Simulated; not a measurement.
# In3GaN4: Re on a Ga site, part 2 of 3

What does Re on a Ga site do to the electrons of In3GaN4? The defect is relaxed in a supercell and its densities are compared with the perfect crystal's.

DFT PBE, scalar-relativistic, plane waves, PAW. The steps go on from the part before.

## (3) Relaxing the defect cell

Atoms within 3.2 Å of the site are nudged at random by about 0.03 Å and given small starting moments, so that symmetry and spin can break.

Contents of input.yaml:

```yaml
crystal:
  lattice:
    - [6.98576, 0.0, 0.0]
    - [-3.49288, 6.049846, 0.0]
    - [0.0, 0.0, 11.354861]
  atoms:
    - { symbol: In, position: [0.0, 0.0, 0.749555] }
    - { symbol: In, position: [0.0, 0.5, 0.749555] }
    - { symbol: In, position: [0.5, 0.0, 0.749555] }
    - { symbol: In, position: [0.5, 0.5, 0.749555] }
    - { symbol: In, position: [0.166667, 0.333333, 0.00844] }
    - { symbol: In, position: [0.166667, 0.833333, 0.00844] }
    - { symbol: In, position: [0.666667, 0.333333, 0.00844] }
    - { symbol: In, position: [0.666667, 0.833333, 0.00844] }
    - { symbol: In, position: [0.166667, 0.333333, 0.490524] }
    - { symbol: In, position: [0.166667, 0.833333, 0.490524] }
    - { symbol: In, position: [0.666667, 0.333333, 0.490524] }
    - { symbol: In, position: [0.666667, 0.833333, 0.490524] }
    - { symbol: Re, position: [-0.0018248321, -0.0036633979, 0.2461023578], spin: 0.5 }
    - { symbol: Ga, position: [0.0, 0.5, 0.246741] }
    - { symbol: Ga, position: [0.5, 0.0, 0.246741] }
    - { symbol: Ga, position: [0.5, 0.5, 0.246741] }
    - { symbol: "N", position: [0.0025426415, 0.0006459326, 0.0694303651], spin: 0.5 }
    - { symbol: "N", position: [0.0, 0.5, 0.074718] }
    - { symbol: "N", position: [0.5, 0.0, 0.074718] }
    - { symbol: "N", position: [0.5, 0.5, 0.074718] }
    - { symbol: "N", position: [0.0, 0.0, 0.5581] }
    - { symbol: "N", position: [0.0, 0.5, 0.5581] }
    - { symbol: "N", position: [0.5, 0.0, 0.5581] }
    - { symbol: "N", position: [0.5, 0.5, 0.5581] }
    - { symbol: "N", position: [0.1709873795, 0.3349317732, 0.2986999371], spin: 0.5 }
    - { symbol: "N", position: [0.1695314467, 0.8424338663, 0.2967193593], spin: 0.5 }
    - { symbol: "N", position: [0.666667, 0.333333, 0.296412] }
    - { symbol: "N", position: [0.6640609434, 0.8350838338, 0.2996047066], spin: 0.5 }
    - { symbol: "N", position: [0.166667, 0.333333, 0.816308] }
    - { symbol: "N", position: [0.166667, 0.833333, 0.816308] }
    - { symbol: "N", position: [0.666667, 0.333333, 0.816308] }
    - { symbol: "N", position: [0.666667, 0.833333, 0.816308] }
magnetization:
  spin_polarized: true
basis:
  ecutwfc: 420
  fft_grid_basis: typed
kpoints:
  mp_grid: { grid: [3, 3, 1] }
hamiltonian:
  xc: pbe
  pseudopotentials: { kind: paw }
scf:
  occupations: { method: gaussian, width: 0.05 }
output:
  forces: true
  stress: false
  eigenvalues: false
  bader: false
  write_density: false
  volumetric_format: npy
  populations: true
relax:
  adjacent_minimum: "off"
  max_steps: 30
  f_tol: 0.05
```

Command:

```sh
$ dft run input.yaml --threads 4 --pin off --max-ram 10240MiB --backend cpu --events-out ev --progress --plain --runs-dir out
```

Output:

```text
settings of this run that can trade accuracy for cost: output.eigenvalues: false. Do not mix this run's numbers with those of runs without the same settings; the input reference describes each key
Warning: RAYON_NUM_THREADS=4 ignored (pool sized by the plan → 4); use --threads N
Engine: dft, aarch64-unknown-linux-gnu
Pseudopotentials: kind: paw
Pseudopotential: In, paw, valence charge 13, recommended cutoff 420 eV (normal), In.paw
Pseudopotential: Re, paw, valence charge 15, recommended cutoff 420 eV (normal), Re.paw
Pseudopotential: Ga, paw, valence charge 13, recommended cutoff 420 eV (normal), Ga.paw
Pseudopotential: N, paw, valence charge 5, recommended cutoff 420 eV (normal), N.paw
Functional definition: PBE
  parameter kappa = 0.804
  parameter beta = 0.06672455060314922
  exchange = pbe_x(kappa = kappa, mu = beta*pi^2/3)
  correlation = pbe_c(beta = beta)
Crystal: 32 atoms, lattice volume = 479.888 Å³
Basis set: ecut = 420 eV, 9415 PW (Γ), exchange–correlation on 96×96×160 points (8 copies of the dense FFT grid, shifted against one another)
Bands: 179, of which v1, the nominal top of the filled ones, is band 145 counted from 1 (144 counted from 0)
Symmetry: 1 space group operations
Space group: P1 (ITA 1), of the structure as read, at distance tolerance 7.8e-5 Å
Magnetic group: BNS 1.1 (UNI 1), of the structure as read, at distance tolerance 7.8e-5 Å
k-points: 5 of 9 (time reversal used)
Non-local potential: In, projectors of the file, l = 0: 2, l = 1: 2, l = 2: 2, l = 3: 2
Non-local potential: Re, projectors of the file, l = 0: 3, l = 1: 2, l = 2: 2, l = 3: 1
Non-local potential: Ga, projectors of the file, l = 0: 2, l = 1: 2, l = 2: 3, l = 3: 1
Non-local potential: N, projectors of the file, l = 0: 2, l = 1: 2, l = 2: 1
PAW form: soft (Blöchl's): semilocal exchange-correlation on the pseudo side does not see the compensation charge
PAW one-centre angular grid: In, 590 points (default); XC on 64 Gauss nodes
PAW one-centre angular grid: Re, 590 points (default); XC on 64 Gauss nodes
PAW one-centre angular grid: Ga, 590 points (default); XC on 64 Gauss nodes
PAW one-centre angular grid: N, 110 points (default); XC on 64 Gauss nodes
Initial density: superposition of atomic densities (chi_scale 0.1, normalization cell, long waves kept (reshape's long-wave potential 0.32 eV rms))
Starting moments: Σ|m| = 2.5 μB on 5 of 32 sites
Initial wavefunctions: pseudopotential atomic-orbital guess
Functional: x = pbe(κ = 0.804, μ = 0.2195149727645171), c = pbe(β = 0.06672455060314922)
SCF iter   1: F=—  HF=-95532.267890 eV  |F-HF|=—  |Δ(HF+E_count)|=         —  Δρ=4.14e-2 (↑4.14e-2 ↓3.93e-2)  dr2=5.17e1  dr2_m=3.22e-1  M=0.606 μB ∫|m|=0.957 μB  β_m=0.30  ethr=3.10e-3  ⟨swp⟩=6.0  Hψ=6386  notcnv=0
Mixer restart at iter 1: flushing history
preconditioner: auto → Kerker (q_TF=auto, 2.509 Å⁻¹)  [metal: Δε(μ)=0.044 eV  Ē_g=14.837 eV  σ=0.050 eV  W_gap=0.47  n_scr=134 (ndim 8)  ℏωp=28.5 eV  f_vac=0.000  D(μ)=7.64/eV (n_scr^D=36)]
spin=Collinear: Kerker preconditioning applied to the charge; magnetization (m = ρ↑ − ρ↓) channel mixes plain (no charge-response kernel on spin).
SCF iter   2: F=—  HF=-95527.776658 eV  |F-HF|=—  |Δ(HF+E_count)|=    4.49e0  Δρ=2.40e-2 (↑2.40e-2 ↓2.35e-2)  dr2=1.88e1  dr2_m=1.83e-1  M=0.704 μB ∫|m|=0.903 μB  β_m=0.47  ethr=3.10e-3  ⟨swp⟩=2.0  Hψ=2427  notcnv=0  defer=268
SCF iter   3: F=—  HF=-95529.749863 eV  |F-HF|=—  |Δ(HF+E_count)|=    1.97e0  Δρ=1.19e-2 (↑1.03e-2 ↓1.19e-2)  dr2=3.47e0  dr2_m=4.52e-2  M=0.870 μB ∫|m|=0.913 μB  β_m=0.74  ethr=3.10e-3  ⟨swp⟩=2.2  Hψ=2350  notcnv=0  defer=278
SCF iter   4: F=—  HF=-95530.471852 eV  |F-HF|=—  |Δ(HF+E_count)|=   7.22e-1  Δρ=5.20e-3 (↑5.20e-3 ↓3.93e-3)  dr2=4.60e-1  dr2_m=2.09e-2  M=1.215 μB ∫|m|=1.233 μB  β_m=0.81  ethr=1.20e-3  ⟨swp⟩=2.5  Hψ=3409  notcnv=0  defer=278
SCF iter   5: F=—  HF=-95530.625476 eV  |F-HF|=—  |Δ(HF+E_count)|=   1.54e-1  Δρ=2.40e-3 (↑2.40e-3 ↓1.96e-3)  dr2=1.80e-1  dr2_m=9.10e-3  M=1.462 μB ∫|m|=1.487 μB  β_m=0.91  ethr=1.59e-4  ⟨swp⟩=2.3  Hψ=3450  notcnv=0  defer=266
SCF iter   6: F=—  HF=-95530.674920 eV  |F-HF|=—  |Δ(HF+E_count)|=         —  Δρ=3.23e-3 (↑1.53e-3 ↓3.23e-3)  dr2=1.84e-1  dr2_m=1.11e-2  M=1.556 μB ∫|m|=1.645 μB  β_m=0.91  ethr=6.20e-5  ⟨swp⟩=2.0  Hψ=3429  notcnv=0  defer=266
SCF iter   7: F=—  HF=-95530.694231 eV  |F-HF|=—  |Δ(HF+E_count)|=   1.93e-2  Δρ=2.05e-3 (↑1.36e-3 ↓2.05e-3)  dr2=1.33e-1  dr2_m=1.95e-3  M=1.556 μB ∫|m|=1.674 μB  β_m=0.86  ethr=6.20e-5  ⟨swp⟩=2.0  Hψ=3295  notcnv=0  defer=266
SCF iter   8: F=—  HF=-95530.682450 eV  |F-HF|=—  |Δ(HF+E_count)|=   1.18e-2  Δρ=8.90e-4 (↑7.16e-4 ↓8.90e-4)  dr2=5.47e-2  dr2_m=3.31e-4  M=1.556 μB ∫|m|=1.672 μB  β_m=0.85  ethr=4.59e-5  ⟨swp⟩=2.0  Hψ=3370  notcnv=0  defer=266
SCF iter   9: F=—  HF=-95530.675929 eV  |F-HF|=—  |Δ(HF+E_count)|=   6.52e-3  Δρ=6.84e-4 (↑4.21e-4 ↓6.84e-4)  dr2=1.31e-2  dr2_m=5.75e-4  M=1.556 μB ∫|m|=1.678 μB  β_m=0.90  ethr=1.89e-5  ⟨swp⟩=2.0  Hψ=2887  notcnv=0  defer=267
SCF iter  10: F=—  HF=-95530.675783 eV  |F-HF|=—  |Δ(HF+E_count)|=   1.46e-4  Δρ=4.65e-4 (↑3.44e-4 ↓4.65e-4)  dr2=6.53e-3  dr2_m=2.11e-4  M=1.556 μB ∫|m|=1.669 μB  β_m=0.85  ethr=4.51e-6  ⟨swp⟩=2.0  Hψ=3288  notcnv=0  defer=267
SCF iter  11: F=—  HF=-95530.674056 eV  |F-HF|=—  |Δ(HF+E_count)|=   1.73e-3  Δρ=2.86e-4 (↑1.71e-4 ↓2.86e-4)  dr2=3.34e-3  dr2_m=3.55e-5  M=1.556 μB ∫|m|=1.664 μB  β_m=0.93  ethr=2.25e-6  ⟨swp⟩=2.0  Hψ=3240  notcnv=0  defer=267
SCF iter  12: F=—  HF=-95530.674547 eV  |F-HF|=—  |Δ(HF+E_count)|=   4.91e-4  Δρ=9.12e-5 (↑8.78e-5 ↓9.12e-5)  dr2=3.19e-4  dr2_m=5.10e-6  M=1.556 μB ∫|m|=1.666 μB  β_m=0.96  ethr=1.15e-6  ⟨swp⟩=2.0  Hψ=3401  notcnv=0  defer=269
SCF iter  13: F=—  HF=-95530.674551 eV  |F-HF|=—  |Δ(HF+E_count)|=   4.06e-6  Δρ=8.15e-5 (↑6.97e-5 ↓8.15e-5)  dr2=1.91e-4  dr2_m=3.13e-6  M=1.556 μB ∫|m|=1.665 μB  β_m=0.84  ethr=1.10e-7  ⟨swp⟩=2.0  Hψ=3133  notcnv=0  defer=270
SCF iter  14: F=-95530.674502 eV  HF=-95530.674532 eV  |F-HF|=3.08e-5  |Δ(HF+E_count)|=   1.86e-5  Δρ=3.14e-5 (↑2.44e-5 ↓3.14e-5)  dr2=3.98e-5  dr2_m=6.89e-7  M=1.556 μB ∫|m|=1.664 μB  ethr=2.16e-8  ⟨swp⟩=2.0  Hψ=5875  notcnv=0
SCF 1 converged in 14 iterations: F = -95530.674502 eV  dr2 = 3.98e-5
relax step   1: F+E_penalty+E_count = -95530.67450170 eV  Δ(F+E_penalty+E_count) = +0.000e0 eV  max|allowed force component| = 2.201e0 eV/Å  Δτ_max = 0.0000 Å  (14 SCF iters, dr2 threshold 6.25e-5 eV, accepted)
[... 18 lines left out ...]
relax step   2: F+E_penalty+E_count = -95531.19502759 eV  Δ(F+E_penalty+E_count) = -5.205e-1 eV  max|allowed force component| = 1.208e0 eV/Å  Δτ_max = 0.1131 Å  (11 SCF iters, dr2 threshold 1.00e-4 eV, accepted)
[... 12 lines left out ...]
relax step   3: F+E_penalty+E_count = -95531.26679461 eV  Δ(F+E_penalty+E_count) = -7.177e-2 eV  max|allowed force component| = 1.647e0 eV/Å  Δτ_max = 0.1226 Å  (9 SCF iters, dr2 threshold 9.12e-5 eV, accepted)
[... 12 lines left out ...]
relax step   4: F+E_penalty+E_count = -95531.33658136 eV  Δ(F+E_penalty+E_count) = -6.979e-2 eV  max|allowed force component| = 1.066e-1 eV/Å  Δτ_max = 0.0857 Å  (9 SCF iters, dr2 threshold 1.00e-4 eV, accepted)
[... 15 lines left out ...]
relax step   5: F+E_penalty+E_count = -95531.34311273 eV  Δ(F+E_penalty+E_count) = -6.531e-3 eV  max|allowed force component| = 3.687e-2 eV/Å  Δτ_max = 0.0157 Å  (12 SCF iters, accepted)
SCF converged after 12 iterations
Magnetization: 1.5556 μB (145.7778 up, 144.2222 down)
Absolute magnetization: 1.6891 μB (∫|ρ↑−ρ↓|, with the PAW one-centre terms)
Spin contamination: 0.0310 ħ² per cell (⟨S²⟩ above its minimum at these occupations)
Per-site moments (μB) at R_I (Å): [(-1.0565239382627517e-5, 0.8900980762387328), (0.00024822059653790453, 0.886086363115719), (0.00024831110874515516, 0.8860833077306562), (0.0002492664970704965, 0.8860893056786877), (0.006295409674536367, 0.8867357027906022), (0.006292631384831637, 0.8867468339893222), (0.0007347142432975283, 0.891412541544703), (0.006297732815856845, 0.886751856069097), (0.0037718117670459475, 0.8830048752609397), (0.0037808908273296777, 0.883018139735143), (-0.00020491317020018466, 0.8867889690952321), (0.0037701259087621073, 0.8830083241184447), (0.5526127067032032, 0.785037878454886), (0.009234728640031166, 0.801950979825294), (0.009239523061886126, 0.8019339111079805), (0.009259324717764975, 0.8019496358129383), (0.03293305892125708, 0.785037878454886), (0.01578711013986562, 0.801950979825294), (0.01579247079630673, 0.8019339111079805), (0.015802373450783495, 0.8019496358129383), (-0.0033898933478393833, 0.8864173789120938), (0.0030784285590195405, 0.8830126668735052), (0.0030721078953304145, 0.8830124652884779), (0.003057084436379149, 0.8830048752609397), (0.01635792978933174, 0.8112010134405456), (0.016358048886515795, 0.8110606645538747), (0.013387269889813536, 0.8442590914980047), (0.016359040205470042, 0.8112422835978499), (0.004266872807178316, 0.8882552944072868), (0.004264692162281584, 0.8882546068282842), (-0.001174135807522736, 0.8860833077306562), (0.004267463885569842, 0.8882514243685441)]
Free energy (F): -95531.343113 eV
Harris-Foulkes:  -95531.343113 eV  (|F-HF|=7.55e-8)
Internal energy: -95531.331232 eV  (E = F + TS)
E sigma→0 (E₀):  -95531.337173 eV
Entropy (-TS):   -0.011880 eV (-0.371 meV/atom)
Fermi energy:    11.133570 eV
--- Per-component energies (eV) ---
  E_band       = -344.492692
  E_kinetic    = 5878.673138
  E_local      = -23131.503848  (includes V_loc(G=0)·N_el)
  E_nonlocal   = 6497.960414
  E_hartree    = 9334.873609
  E_xc         = -4138.223980
  E_vxc        = -2870.916738  (∫ρ·V_xc dr)
  E_paw        = -66562.098297  (= ΣΔE_a)
  E_vpaw       = -5388.447235  (= ΣTr[D̂ρ^β])
  E_aug_tail   = 0.001427  (compensation charges beyond the density's cutoff)
  E_ewald      = -23411.013694
  E_smearing   = -0.011880  (= −TS)
  E_closure    = 0.000000  (closes the sum)
  Σ components = -95531.343113   (vs F -95531.343113, Δ=0.00e0)
--- Forces (eV/Å), atoms counted from 1 ---
  atom   1  In    -0.00033396     0.00018991     0.00618046
  atom   2  In     0.00214089     0.00079814     0.00786775
  atom   3  In     0.00034922    -0.00230698     0.00783458
  atom   4  In    -0.00216318     0.00121382     0.00829315
  atom   5  In    -0.00012513     0.00385501    -0.00635266
  atom   6  In     0.00372703    -0.00214014    -0.00651204
  atom   7  In     0.00005023    -0.00020161    -0.00377075
  atom   8  In    -0.00349112    -0.00194799    -0.00622722
  atom   9  In    -0.00018622     0.00835611    -0.00814541
  atom  10  In     0.00729253    -0.00435375    -0.00727591
  atom  11  In     0.00006415     0.00028500    -0.02786135
  atom  12  In    -0.00744919    -0.00428986    -0.00786046
  atom  13  Re    -0.00139729     0.00054045    -0.03686554
  atom  14  Ga    -0.00779782    -0.00466099    -0.00731701
  atom  15  Ga    -0.00075553     0.00818414    -0.00707526
  atom  16  Ga     0.00703834    -0.00508702    -0.00749555
  atom  17  N      0.00008278     0.00013252     0.02788581
  atom  18  N     -0.00250566    -0.00143085     0.01204857
  atom  19  N      0.00033403     0.00290937     0.01159852
  atom  20  N      0.00276399    -0.00110388     0.01239001
  atom  21  N      0.00041290     0.00001593     0.02246566
  atom  22  N     -0.00086035    -0.00029741     0.00229082
  atom  23  N     -0.00026928     0.00067081     0.00237501
  atom  24  N      0.00082921    -0.00054890     0.00240975
  atom  25  N     -0.00017471     0.01601155    -0.00291622
  atom  26  N      0.01611164    -0.00865906    -0.00300426
  atom  27  N     -0.00027106     0.00067937     0.01261430
  atom  28  N     -0.01368038    -0.00686582    -0.00299960
  atom  29  N      0.00003980     0.00418706     0.00040023
  atom  30  N      0.00381534    -0.00215557     0.00036878
  atom  31  N     -0.00006347     0.00009869     0.00421732
  atom  32  N     -0.00352517    -0.00207854     0.00042474
  max |Σ_I F_I| component: 1.38e-5 eV/Å
--- Relaxed structure (5 steps of the walk, 5 accepted, 0 SCFs on fresh bases) ---
  F+E_penalty+E_count = -95531.34311273 eV   max|allowed force component| = 3.687e-2 eV/Å
  atoms:
    - { symbol: In, position: [0.00015588430771755889, 0.0002976412354995723, 0.7492790939849956] }
    - { symbol: In, position: [-0.0006531488955468789, 0.49989847779735236, 0.7490049643923155] }
    - { symbol: In, position: [0.5005590310479842, 0.0011136012657773052, 0.7490041927187168] }
    - { symbol: In, position: [0.5005750972966647, 0.49988109556886734, 0.7489981777192307] }
    - { symbol: In, position: [0.16985368937190856, 0.3396739324228674, 0.006068227945511047] }
    - { symbol: In, position: [0.16984139630181655, 0.8306165921613269, 0.006077587605116831] }
    - { symbol: In, position: [0.6668359645262325, 0.3336292829833259, 0.005715162891842079] }
    - { symbol: In, position: [0.6607728131422261, 0.8305987774801498, 0.006065679928004291] }
    - { symbol: In, position: [0.16732698917946104, 0.3346066792544183, 0.4933066008703804] }
    - { symbol: In, position: [0.16731862469405845, 0.833148699772202, 0.49329930770667196] }
    - { symbol: In, position: [0.6668400137843321, 0.33362289231224246, 0.49037709282962183] }
    - { symbol: In, position: [0.665858281551023, 0.8331395566762051, 0.49330284393841145] }
    - { symbol: Re, position: [0.00016911523499546426, 0.0002935473179517227, 0.24984855129597902] }
    - { symbol: Ga, position: [-0.008430110653055128, 0.49598539905871025, 0.24639665165981856] }
    - { symbol: Ga, position: [0.5045060740377001, 0.008912860068608267, 0.24639412142647754] }
    - { symbol: Ga, position: [0.5045085159101073, 0.4959897639049442, 0.24639181911334548] }
    - { symbol: N, position: [0.00014245088328593072, 0.00029762768235779875, 0.08224437552813621] }
    - { symbol: N, position: [-0.0006430347559589211, 0.49989334868884444, 0.07523183497251865] }
    - { symbol: N, position: [0.5005629865471124, 0.0011060125405456737, 0.07523320713939997] }
    - { symbol: N, position: [0.5005670751216393, 0.4998803969519536, 0.07522787275505112] }
    - { symbol: N, position: [0.00015998631729088268, 0.00029804711477643365, 0.5572556743547353] }
    - { symbol: N, position: [-0.00041248104613722525, 0.5000089717844379, 0.5568252619203833] }
    - { symbol: N, position: [0.5004587537286712, 0.0008800752699779159, 0.5568239190797225] }
    - { symbol: N, position: [0.5004680481112014, 0.49999957880964807, 0.5568213093031406] }
    - { symbol: N, position: [0.1570045512811644, 0.31391347782891704, 0.2953861822893715] }
    - { symbol: N, position: [0.15694174833874275, 0.8435033178630861, 0.29538382281632836] }
    - { symbol: N, position: [0.6668491637089266, 0.33361345133441866, 0.29699394008848995] }
    - { symbol: N, position: [0.6865311486892449, 0.843434882026122, 0.295384456024167] }
    - { symbol: N, position: [0.16698781090313589, 0.333949322939322, 0.8164518475388596] }
    - { symbol: N, position: [0.16697778575148234, 0.8334794277136904, 0.8164613697423342] }
    - { symbol: N, position: [0.6668319763694757, 0.3336266106747242, 0.8153484079552799] }
    - { symbol: N, position: [0.6665023782130971, 0.8334676594967276, 0.8164501683656427] }
--- Löwdin populations: 32 sites ---
  site symbol       q [e]    m [muB]
     0     In     12.1374    -0.0002
     1     In     12.1311     0.0018
     2     In     12.1311     0.0018
     3     In     12.1311     0.0018
     4     In     12.1334     0.0225
     5     In     12.1334     0.0224
     6     In     12.1261     0.0130
     7     In     12.1334     0.0225
     8     In     12.1541     0.0133
     9     In     12.1541     0.0134
    10     In     12.1164    -0.0019
    11     In     12.1541     0.0133
    12     Re     13.7436     1.0786
    13     Ga     12.3847     0.0434
    14     Ga     12.3847     0.0434
    15     Ga     12.3845     0.0434
    16      N      5.7304     0.0515
    17      N      5.8204     0.0197
    18      N      5.8204     0.0197
    19      N      5.8205     0.0197
    20      N      5.8593    -0.0043
    21      N      5.8497     0.0033
    22      N      5.8497     0.0032
    23      N      5.8497     0.0032
    24      N      5.6869     0.0223
    25      N      5.6868     0.0223
    26      N      5.7322     0.0138
    27      N      5.6869     0.0223
    28      N      5.8496     0.0054
    29      N      5.8496     0.0054
    30      N      5.8517    -0.0018
    31      N      5.8496     0.0054
  spilling = 0.002323 (of n_electrons = 290.000000)
settings of this run that can trade accuracy for cost: output.eigenvalues: false. Do not mix this run's numbers with those of runs without the same settings; the input reference describes each key
```

Run time: 3.1 min. Hardware: 4 threads of Arm Neoverse V2, shared host; peak memory 2.2 GiB.

```
step  energy from step 1 (eV)  largest force component (eV/Å)
   1                    0.000                           2.201
   2                   -0.521                           1.208
   3                   -0.592                           1.647
   4                   -0.662                           0.107
   5                   -0.669                           0.037
```

(Part 2 of 3 ends here.)
